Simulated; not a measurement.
# SiGeC (triplet): correlated methods under varied settings at a displaced geometry (v2)

Aim: run SiGeC (triplet) at one geometry under a spread of methods and options, and see what each costs and gives.

The runs use an electronic-structure code, Gaussian basis; the settings change from run to run.

26 further runs of the same task are left out: 1 for a known fault of the program, 11 that didn't finish, 14 set aside as unsound or not needed.

**1. The system**

The geometry is a PBE0/def2-TZVP stationary point (not a proven minimum) with its atoms shifted at random (size 0.100 Å). No spin-orbit coupling is included. The filled d shell of Ge may be among the frozen orbitals whatever the setting's name suggests; the logs give the count.

3 atoms, charge 0, spin multiplicity 3.

Atoms are counted from 1 here; the program's logs count them from 0.

Bond lengths: Ge1–C2 1.864 Å, C2–Si3 1.763 Å. Angles: Ge1–C2–Si3 172.3°.

Coordinates:

```xyz
3

Ge    0.0844    0.0052    1.8246
C    -0.0805    0.0136   -0.0320
Si   -0.0039   -0.0188   -1.7926
```

**2. HF/STO-3G**

Contents of in.yaml:

```yaml
crystal:
  periodic: [false, false, false]
  atoms:
    - {symbol: Ge, position_ang: [0.084376, 0.005225, 1.824605]}
    - {symbol: C, position_ang: [-0.080498, 0.013599, -0.032015]}
    - {symbol: Si, position_ang: [-0.003878, -0.018825, -1.792590]}
basis:
  gaussian: {orbitals: STO-3G}
magnetization: {spin_polarized: false, initial_magnetization: 2}
hamiltonian: {xc: hf}
scf: {lower_state_search: off}
output: {orbitals: {seedname: orbitals}}
```

Command:

```
$ dft run in.yaml --threads 1 --pin off --events-out ev --progress --plain --max-ram 2393MiB
```

Standard output:

```text
Functional definition: HF
  name "HF"
  cite "Fock, Z. Phys. 61, 126 (1930) doi:10.1007/BF01340294"
  parent pbe
  exchange = exact_x
  correlation = 0
these checks for a lower state are left out or cut short: stability, starts, cluster_reference, orbital_swaps, neighbouring_geometries, increment
334 factors; integrals over basis functions are off by at most 2.2e-5 eV
mean field evaluation 1: about -64612.9174 eV, gradient 9.4e0 eV
mean field evaluation 2: about -64612.9390 eV, gradient 9.4e0 eV
mean field evaluation 4: about -64613.6562 eV, gradient 2.7e0 eV
mean field evaluation 8: about -64613.7880 eV, gradient 1.8e-1 eV
mean field evaluation 16: about -64612.9954 eV, gradient 7.7e0 eV
mean field evaluation 32: about -64614.0931 eV, gradient 2.1e-6 eV
mean field -64614.09305347 eV, -2374.5241227096 hartree, gradient 1.8e-6 eV, S^2 2.000000; 0 other end points of the search recorded, 0 dependent functions left out
reference -64614.09305347 eV, -2374.5241227096 hartree; 27, 25 occupied and 5, 7 virtual orbitals, 334 factors
Total energy: -64614.09305347 eV, -2374.5241227096 hartree
Checks for a lower state left out: stability, starts, cluster_reference, orbital_swaps, neighbouring_geometries, increment
```

It took 0.36 s on 1 thread of Arm Neoverse V2, shared host.

**3. HF/cc-pVDZ**

in.yaml, as its differences from that of step 2:

```diff
@@ -7,6 +7,5 @@
 basis:
-  gaussian: {orbitals: STO-3G}
+  gaussian: {orbitals: cc-pVDZ, point_charges: [{charge: -1.00, position_ang: [4.130, 0.521, -0.873]}]}
 magnetization: {spin_polarized: false, initial_magnetization: 2}
 hamiltonian: {xc: hf}
-scf: {lower_state_search: off}
 output: {orbitals: {seedname: orbitals}}
```

The command is unchanged.

Standard output (excerpt; [...] marks lines left out):

```text
Functional definition: HF
  name "HF"
  cite "Fock, Z. Phys. 61, 126 (1930) doi:10.1007/BF01340294"
  parent pbe
[...]
647 factors; integrals over basis functions are off by at most 8.7e-4 eV
[...]
mean field -65361.57606616 eV, -2401.9936167640 hartree, gradient 4.6e-6 eV, S^2 2.000000; 3 other end points of the search recorded, 0 dependent functions left out
reference -65361.57606616 eV, -2401.9936167640 hartree; 27, 25 occupied and 32, 34 virtual orbitals, 647 factors
Total energy: -65361.57606616 eV, -2401.9936167640 hartree
```

Wall time 4 s (1 thread of Arm Neoverse V2, shared host).

**4. MRCISD+Q(2,6)/STO-3G**

Contents of in.yaml:

```yaml
crystal:
  periodic: [false, false, false]
  atoms:
    - {symbol: Ge, position_ang: [0.084376, 0.005225, 1.824605]}
    - {symbol: C, position_ang: [-0.080498, 0.013599, -0.032015]}
    - {symbol: Si, position_ang: [-0.003878, -0.018825, -1.792590]}
basis:
  gaussian: {orbitals: STO-3G, fitting: {mean_field: def2-universal-jkfit}}
magnetization: {spin_polarized: false, initial_magnetization: 2}
correlation: {method: fic_mrcisd_q, electrons: outside_noble_gas, active_space: {window: {electrons: 2, orbitals: 6}, states: [{multiplicity: 3, weights: [0.5, 0.5, 1]}]}}
accuracy: high
```

The command is unchanged.

Standard output (excerpt; [...] marks lines left out):

```text
Functional definition: HF
  name "HF"
  cite "Fock, Z. Phys. 61, 126 (1930) doi:10.1007/BF01340294"
  parent pbe
[...]
469 factors; integrals over basis functions are off by at most 1.6e-2 eV
[...]
mean field -64614.11686561 eV, -2374.5249977897 hartree, gradient 1.3e-8 eV, S^2 2.000000; 16 other end points of the search recorded, 0 dependent functions left out
reference -64614.11686561 eV, -2374.5249977897 hartree; 27, 25 occupied and 5, 7 virtual orbitals, 469 factors
state -64614.10562882 eV, -2374.5245848453 hartree
state -64613.47677045 eV, -2374.5014747266 hartree
state -64611.24212413 eV, -2374.4193529890 hartree
contracted CI cycle   1: correlation 0.00000000 eV, 0.0000000000 hartree, residual 1.11e1 eV
contracted CI cycle   2: correlation -3.07806505 eV, -0.1131168042 hartree, residual 3.10e0 eV
contracted CI cycle   3: correlation -3.43205687 eV, -0.1261257637 hartree, residual 8.72e-1 eV
[...]
contracted CI cycle  95: correlation -3.02824499 eV, -0.1112859507 hartree, residual 2.56e-7 eV
contracted CI cycle  96: correlation -3.02824499 eV, -0.1112859507 hartree, residual 3.11e-7 eV
contracted CI cycle  97: correlation -3.02824499 eV, -0.1112859507 hartree, residual 1.49e-6 eV
contracted CI cycle  98: correlation -3.02824499 eV, -0.1112859507 hartree, residual 5.99e-7 eV
contracted CI cycle  99: correlation -3.02824499 eV, -0.1112859507 hartree, residual 3.29e-7 eV
contracted CI cycle 100: correlation -3.02824499 eV, -0.1112859507 hartree, residual 2.52e-7 eV
contracted CI cycle 101: correlation -3.02824499 eV, -0.1112859507 hartree, residual 1.77e-7 eV
contracted CI cycle 102: correlation -3.02824499 eV, -0.1112859507 hartree, residual 1.30e-7 eV
state -64611.24212413 eV, -2374.4193529890 hartree; corrected -64614.88995141 eV, -2374.5534081689 hartree
WARN: 1 active orbitals are nearly empty or full. The corrections depend on them more than the energy does, and are more stable in an active space without them
Total energy: -64616.47565224 eV, -2374.6116815997 hartree
```

It took 8 s on 1 thread of Arm Neoverse V2, shared host.

From the report: 18 determinants; active occupations (of the averaged states) 0.70, 0.54, 0.51, 0.24, 0.01, 0.00. The report marks this result as in doubt.

**5. CASSCF(2,3)/STO-3G**

Contents of in.yaml:

```yaml
crystal:
  periodic: [false, false, false]
  atoms:
    - {symbol: Ge, position_ang: [0.084376, 0.005225, 1.824605]}
    - {symbol: C, position_ang: [-0.080498, 0.013599, -0.032015]}
    - {symbol: Si, position_ang: [-0.003878, -0.018825, -1.792590]}
basis:
  gaussian: {orbitals: STO-3G}
magnetization: {spin_polarized: false, initial_magnetization: 2}
hamiltonian: {pseudopotentials: {relativity: scalar}}
correlation: {active_space: {window: {electrons: 2, orbitals: 3}}}
scf: {lower_state_search: off}
```

Same command.

Standard output (excerpt; [...] marks lines left out):

```text
Functional definition: HF
  name "HF"
  cite "Fock, Z. Phys. 61, 126 (1930) doi:10.1007/BF01340294"
  parent pbe
[...]
335 factors; integrals over basis functions are off by at most 2.2e-5 eV
[...]
mean field -65084.44678026 eV, -2391.8093033520 hartree, gradient 2.7e-6 eV, S^2 2.000000; 0 other end points of the search recorded, 0 dependent functions left out
reference -65084.44678026 eV, -2391.8093033520 hartree; 27, 25 occupied and 5, 7 virtual orbitals, 335 factors
state -65084.44678026 eV, -2391.8093033520 hartree
Total energy: -65084.44678026 eV, -2391.8093033520 hartree
Relativity: scalar
Checks for a lower state left out: stability, starts, cluster_reference, orbital_swaps, neighbouring_geometries, increment
```

Run time: 0.48 s. Hardware: 1 thread of Arm Neoverse V2, shared host.

From the report: 9 determinants; active occupations 1.00, 1.00, 0.00. With so small a space the active step adds no correlation: the energy is the mean field's.

**6. BCCD(T) on ROHF/cc-pVDZ**

Contents of in.yaml:

```yaml
crystal:
  periodic: [false, false, false]
  atoms:
    - {symbol: Ge, position_ang: [0.084376, 0.005225, 1.824605]}
    - {symbol: C, position_ang: [-0.080498, 0.013599, -0.032015]}
    - {symbol: Si, position_ang: [-0.003878, -0.018825, -1.792590]}
basis:
  gaussian: {orbitals: cc-pVDZ}
magnetization: {spin_polarized: false, initial_magnetization: 2}
correlation: {method: bccd_t, electrons: outside_noble_gas}
scf: {omitted_lower_state_checks: [cluster_reference]}
output: {forces: true}
```

Launched as before.

Standard output (excerpt; [...] marks lines left out):

```text
Functional definition: HF
  name "HF"
  cite "Fock, Z. Phys. 61, 126 (1930) doi:10.1007/BF01340294"
  parent pbe
[...]
647 factors; integrals over basis functions are off by at most 8.7e-4 eV
[...]
mean field -65361.36734231 eV, -2401.9859463037 hartree, gradient 4.8e-10 eV, S^2 2.000000; 19 other end points of the search recorded, 0 dependent functions left out
20 core orbitals not correlated: weight in the atoms' cores, before any rotation towards them, 0.999 or more for the frozen orbitals, at most 0.001 for the correlated occupied ones
reference -65361.36734231 eV, -2401.9859463037 hartree; 7, 5 occupied and 32, 34 virtual orbitals, 647 factors
second order -6.45309576 eV of doubles, -0.08789662 eV of singles
cycle   1  -7.11522978 eV  change   -5.7e-1 eV  update   1.0e-1
[...]
cycle   7  -7.47714804 eV  change   3.2e-10 eV  update   1.6e-9
perturbative correction -0.41396787 eV, -0.0152130388 hartree
[...]
Total energy: -65369.25845822 eV, -2402.2759394649 hartree
Atom 0 at     0.084376     0.005225     1.824605 Å, force     0.046387     0.001783     0.902903 eV/Å
Atom 1 at    -0.080498     0.013599    -0.032015 Å, force    -0.041560     0.005081    -0.194928 eV/Å
Atom 2 at    -0.003878    -0.018825    -1.792590 Å, force    -0.004826    -0.006864    -0.707976 eV/Å
Dipole moment:     0.013769    -0.002286     0.009143 e Å
Checks for a lower state left out: cluster_reference
```

It took 22 s on 1 thread of Arm Neoverse V2, shared host; peak memory 0.25 GiB.

From the report: correlation -7.8911 eV; largest double amplitude 0.09.

**7. CASSCF(2,8)/cc-pVDZ**

in.yaml, as its differences from that of step 6:

```diff
@@ -9,4 +9,4 @@
 magnetization: {spin_polarized: false, initial_magnetization: 2}
-correlation: {method: bccd_t, electrons: outside_noble_gas}
-scf: {omitted_lower_state_checks: [cluster_reference]}
+correlation: {active_space: {window: {electrons: 2, orbitals: 8}}}
+scf: {lower_state_search: off}
 output: {forces: true}
```

Same command.

Standard output (excerpt; [...] marks lines left out):

```text
Functional definition: HF
  name "HF"
  cite "Fock, Z. Phys. 61, 126 (1930) doi:10.1007/BF01340294"
  parent pbe
[...]
647 factors; integrals over basis functions are off by at most 8.7e-4 eV
[...]
mean field -65361.36734231 eV, -2401.9859463037 hartree, gradient 1.9e-6 eV, S^2 2.000000; 0 other end points of the search recorded, 0 dependent functions left out
reference -65361.36734231 eV, -2401.9859463037 hartree; 27, 25 occupied and 32, 34 virtual orbitals, 647 factors
state -65361.41324728 eV, -2401.9876332803 hartree
[...]
Total energy: -65361.41324728 eV, -2401.9876332803 hartree
Atom 0 at     0.084376     0.005225     1.824605 Å, force    -0.027634     0.006405     0.148673 eV/Å
Atom 1 at    -0.080498     0.013599    -0.032015 Å, force     0.100812    -0.026610    -0.840626 eV/Å
Atom 2 at    -0.003878    -0.018825    -1.792590 Å, force    -0.073178     0.020205     0.691953 eV/Å
Dipole moment:     0.025357    -0.004986    -0.054453 e Å
Checks for a lower state left out: stability, starts, cluster_reference, orbital_swaps, neighbouring_geometries, increment
```

Run time: 13 s. Hardware: 1 thread of Arm Neoverse V2, shared host.

From the report: 64 determinants; active occupations 1.00, 1.00, 0.00, 0.00, 0.00, 0.00, 0.00, 0.00.

**8. CASSCF(4,4)/cc-pVDZ**

Contents of in.yaml:

```yaml
crystal:
  periodic: [false, false, false]
  atoms:
    - {symbol: Ge, position_ang: [0.084376, 0.005225, 1.824605]}
    - {symbol: C, position_ang: [-0.080498, 0.013599, -0.032015]}
    - {symbol: Si, position_ang: [-0.003878, -0.018825, -1.792590]}
basis:
  gaussian: {orbitals: cc-pVDZ, fitting: {mean_field: def2-universal-jkfit}}
magnetization: {spin_polarized: false, initial_magnetization: 2}
correlation: {active_space: {window: {electrons: 4, orbitals: 4}}}
scf: {lower_state_search: light}
output: {forces: true}
```

Launched as before.

Standard output (excerpt; [...] marks lines left out):

```text
Functional definition: HF
  name "HF"
  cite "Fock, Z. Phys. 61, 126 (1930) doi:10.1007/BF01340294"
  parent pbe
[...]
469 factors; integrals over basis functions are off by at most 2.8e-2 eV
[...]
mean field -65361.36484835 eV, -2401.9858546526 hartree, gradient 1.7e-6 eV, S^2 2.000000; 19 other end points of the search recorded, 0 dependent functions left out
reference -65361.36484835 eV, -2401.9858546526 hartree; 27, 25 occupied and 32, 34 virtual orbitals, 469 factors
state -65361.77796274 eV, -2402.0010363265 hartree
[...]
Total energy: -65361.77796274 eV, -2402.0010363265 hartree
Atom 0 at     0.084376     0.005225     1.824605 Å, force     0.060348    -0.004321     0.564093 eV/Å
Atom 1 at    -0.080498     0.013599    -0.032015 Å, force    -0.042674    -0.005861    -1.218703 eV/Å
Atom 2 at    -0.003878    -0.018825    -1.792590 Å, force    -0.017674     0.010182     0.654610 eV/Å
Dipole moment:     0.015963    -0.003316    -0.050607 e Å
```

Run time: 17 s. Hardware: 1 thread of Arm Neoverse V2, shared host.

From the report: 36 determinants; active occupations 1.96, 1.00, 1.00, 0.04.

**9. CCSD(T) on UHF/6-31G**

Contents of in.yaml:

```yaml
crystal:
  periodic: [false, false, false]
  atoms:
    - {symbol: Ge, position_ang: [0.084376, 0.005225, 1.824605]}
    - {symbol: C, position_ang: [-0.080498, 0.013599, -0.032015]}
    - {symbol: Si, position_ang: [-0.003878, -0.018825, -1.792590]}
basis:
  gaussian: {orbitals: 6-31G}
magnetization: {spin_polarized: true, initial_magnetization: 2}
correlation: {method: ccsd_t, electrons: outside_noble_gas}
```

Same command.

Standard output (excerpt; [...] marks lines left out):

```text
Functional definition: HF
  name "HF"
  cite "Fock, Z. Phys. 61, 126 (1930) doi:10.1007/BF01340294"
  parent pbe
[...]
517 factors; integrals over basis functions are off by at most 4.6e-4 eV
[...]
mean field -65351.82550605 eV, -2401.6352902891 hartree, gradient 8.3e-10 eV, S^2 2.210856; 48 other end points of the search recorded, 0 dependent functions left out
determinant -65351.82550605 eV, -2401.6352902891 hartree, with singles and doubles -65356.39353901 eV, -2401.8031624040 hartree
determinant -65351.82544397 eV, -2401.6352880075 hartree, with singles and doubles -65356.38898904 eV, -2401.8029951957 hartree
determinant -65351.81808568 eV, -2401.6350175956 hartree, with singles and doubles -65356.39039294 eV, -2401.8030467881 hartree
determinant -65351.81775238 eV, -2401.6350053470 hartree, with singles and doubles -65356.38058008 eV, -2401.8026861720 hartree
[...]
determinant -65350.90763651 eV, -2401.6015592055 hartree, with singles and doubles -65356.31369051 eV, -2401.8002280258 hartree
determinant -65350.81451407 eV, -2401.5981370189 hartree, with singles and doubles -65356.27981406 eV, -2401.7989830893 hartree
determinant -65350.79074066 eV, -2401.5972633622 hartree, with singles and doubles -65356.30429516 eV, -2401.7998827529 hartree
determinant -65350.79004595 eV, -2401.5972378323 hartree, with singles and doubles -65356.30849288 eV, -2401.8000370164 hartree
20 core orbitals not correlated: weight in the atoms' cores, before any rotation towards them, 0.997 or more for the frozen orbitals, at most 0.001 for the correlated occupied ones
reference -65351.80421201 eV, -2401.6345077476 hartree; 7, 5 occupied and 24, 26 virtual orbitals, 517 factors
second order -3.96816477 eV of doubles, -0.00000000 eV of singles
cycle   1  -4.65682552 eV  change    5.6e-6 eV  update   4.8e-6
perturbative correction -0.22784924 eV, -0.0083733052 hartree
Total energy: -65356.68888677 eV, -2401.8140162340 hartree
```

Wall time 87 s (1 thread of Arm Neoverse V2, shared host).

From the report: ⟨S²⟩ of the determinant 2.007 (pure triplet: 2.00); correlation -4.8847 eV; T1 0.029; largest double amplitude 0.11.

**10. BCCD on UHF/def2-SVP**

in.yaml, as its differences from that of step 9:

```diff
@@ -7,4 +7,5 @@
 basis:
-  gaussian: {orbitals: 6-31G}
+  gaussian: {orbitals: def2-SVP}
 magnetization: {spin_polarized: true, initial_magnetization: 2}
-correlation: {method: ccsd_t, electrons: outside_noble_gas}
+correlation: {method: bccd, electrons: outside_noble_gas}
+output: {forces: true}
```

Same command.

Standard output (excerpt; [...] marks lines left out):

```text
Functional definition: HF
  name "HF"
  cite "Fock, Z. Phys. 61, 126 (1930) doi:10.1007/BF01340294"
  parent pbe
[...]
626 factors; integrals over basis functions are off by at most 9.0e-4 eV
[...]
mean field -65351.72702512 eV, -2401.6316711816 hartree, gradient 4.4e-10 eV, S^2 2.020228; 36 other end points of the search recorded, 0 dependent functions left out
determinant -65351.72702512 eV, -2401.6316711816 hartree, with singles and doubles -65358.97184639 eV, -2401.8979134524 hartree
determinant -65351.71661212 eV, -2401.6312885111 hartree, with singles and doubles -65358.96297891 eV, -2401.8975875786 hartree
determinant -65351.70307959 eV, -2401.6307911996 hartree, with singles and doubles -65358.84061410 eV, -2401.8930907549 hartree
determinant -65351.69657653 eV, -2401.6305522164 hartree, with singles and doubles -65358.83421033 eV, -2401.8928554206 hartree
[...]
determinant -65351.69657653 eV, -2401.6305522164 hartree, with singles and doubles -65358.83754269 eV, -2401.8929778828 hartree
20 core orbitals not correlated: weight in the atoms' cores, before any rotation towards them, 0.999 or more for the frozen orbitals, at most 0.001 for the correlated occupied ones
reference -65351.72702512 eV, -2401.6316711816 hartree; 7, 5 occupied and 37, 39 virtual orbitals, 626 factors
second order -6.27068075 eV of doubles, -0.00000000 eV of singles
cycle   1  -7.21650679 eV  change    2.8e-2 eV  update   9.8e-3
[...]
cycle   8  -7.21838889 eV  change   2.5e-10 eV  update   1.8e-9
[...]
Total energy: -65358.94541401 eV, -2401.8969420804 hartree
Atom 0 at     0.084376     0.005225     1.824605 Å, force     0.005555     0.004047     0.460626 eV/Å
Atom 1 at    -0.080498     0.013599    -0.032015 Å, force     0.037490    -0.012947    -0.593144 eV/Å
Atom 2 at    -0.003878    -0.018825    -1.792590 Å, force    -0.043045     0.008899     0.132518 eV/Å
Dipole moment:     0.018275    -0.003450    -0.026084 e Å
```

It took 97 s on 1 thread of Arm Neoverse V2, shared host; peak memory 0.28 GiB.

From the report: ⟨S²⟩ of the determinant 2.020 (pure triplet: 2.00); correlation -7.2184 eV; largest double amplitude 0.09.

**11. The runs in one table**

 † marks a result that the program doubts.

```tsv
level	correlated	functions	energy (eV)	time
HF/STO-3G		32	-64614.0931	0.36 s
HF/cc-pVDZ (beside a point charge)		59	-65361.5761	4 s
MRCISD+Q(2,6)/STO-3G (mean of several states) †	outside noble gas	32	-64616.4757	8 s
CASSCF(2,3)/STO-3G (relativity set)		32	-65084.4468	0.48 s
BCCD(T) on ROHF/cc-pVDZ	outside noble gas	59	-65369.2585	22 s
CASSCF(2,8)/cc-pVDZ		59	-65361.4132	13 s
CASSCF(4,4)/cc-pVDZ		59	-65361.7780	17 s
CCSD(T) on UHF/6-31G	outside noble gas	51	-65356.6889	87 s
BCCD on UHF/def2-SVP	outside noble gas	64	-65358.9454	97 s
```

**12. Summary of results**

```
quantity                       value
    runs                           9
quickest           HF/STO-3G, 0.36 s
 slowest  BCCD on UHF/def2-SVP, 97 s
```

**Reading.** Total energies in different bases, with other cores or another treatment of relativity can't be set against each other. BCCD on UHF/def2-SVP took 268 times as long as HF/STO-3G; the jobs differ in more than the method.
